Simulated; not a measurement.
# Mo4Ru: from a guess to a relaxed structure, part 4 of 4

Where does this trial cell of Mo4Ru go when cell and atoms are let free?

DFT PBE, scalar-relativistic, plane waves, PAW.

### Step 6. Variant: occupations.method cold, occupations.width 0.05

input.yaml

```yaml
crystal:
  lattice:
    - [-2.8707609867, 2.8707609867, 2.8707609867]
    - [2.8707609867, -2.8707609867, 2.8707609867]
    - [2.8707609867, 2.8707609867, -2.8707609867]
  atoms:
    - { symbol: Mo, position: [0.0, 0.5, 0.0] }
    - { symbol: Mo, position: [0.5, 0.5, 0.5] }
    - { symbol: Mo, position: [0.0, 0.0, 0.5] }
    - { symbol: Mo, position: [0.5, 0.0, 0.0] }
    - { symbol: Ru, position: [0.0, 0.0, 0.0] }
basis:
  ecutwfc: 420
kpoints:
  mp_grid: { grid: [10, 10, 10] }
hamiltonian:
  xc: pbe
scf:
  occupations: { method: cold, width: 0.05 }
output:
  forces: true
  eigenvalues: true
  stress: true
```

Launch:

```console
$ dft run input.yaml --threads 1 --pin off --max-ram 2560MiB --backend cpu --events-out ev --progress --plain --runs-dir out
```

What it wrote, shortened:

```text
Warning: RAYON_NUM_THREADS=1 ignored (pool sized by the plan → 1); use --threads N
[...]
Pseudopotentials: kind: paw
Pseudopotential: Mo, paw, valence charge 14, recommended cutoff 420 eV (normal), Mo.paw
Pseudopotential: Ru, paw, valence charge 16, recommended cutoff 420 eV (normal), Ru.paw
Functional definition: PBE
[...]
Crystal: 5 atoms, lattice volume = 94.635 Å³
[...]
  atom   2  Mo     0.00000000    -0.00000000     0.00000000
  atom   3  Mo     0.00000000    -0.00000000    -0.00000000
  atom   4  Mo     0.00000000    -0.00000000    -0.00000000
  atom   5  Ru    -0.00000000     0.00000000     0.00000000
[...]
--- Stress (GPa, compression-positive) ---
        0.004921      -0.000000      -0.000000
        0.000000       0.004921       0.000000
       -0.000000      -0.000000       0.004921
  P = ⅓ Tr σ = 0.0049 GPa (0.049 kbar)
--- Band table (eV; the first three rows and the last of 47) ---
[...]
```

Wall time 20 s (1 thread of Intel Xeon at 2.50GHz (Skylake/Cascade Lake), shared host); peak memory 0.46 GiB.

```tsv
run	ending	energy change	pressure (GPa)	gap (eV)	force (eV/Å)	cycles	time
step 5	converged	0	0.0	0.00	0.00	-	1.8 min
variant	converged	+0.7 meV/atom (σ→0)	0.0	0.00	0.00	6	20 s
```

Changing the smearing moves the energy by +0.7 meV/atom (σ→0 values).

### Step 7. Outcome

The summary covers parts 1 to 4. Changes of volume or cell count from the first structure of part 1.

| quantity | value |
| --- | --- |
| symmetry at the end (tolerance 0.05 Å) | space group Im-3m (No. 229) |
| conventional cell | a = 5.742 Å, b = 5.742 Å, c = 5.742 Å, α = 90.00°, β = 90.00°, γ = 90.00° |
| volume | 18.93 Å³/atom |
| energy over the elements | +1.34 eV/atom |
| gap on the mesh | none (metal) |

In words: The symmetry goes from space group I-43m (No. 217) to space group Im-3m (No. 229), and the volume per atom shrinks by 7.4 % from the first guess. The formation energy is positive, so the separate elements lie lower. No finished test with a distortion of lower symmetry is shown, so the end may be a saddle point. Where forces pass 15 eV/Å atoms stand far too close, the PAW spheres overlap strongly and those numbers are rough. Other magnetic orders were not searched.
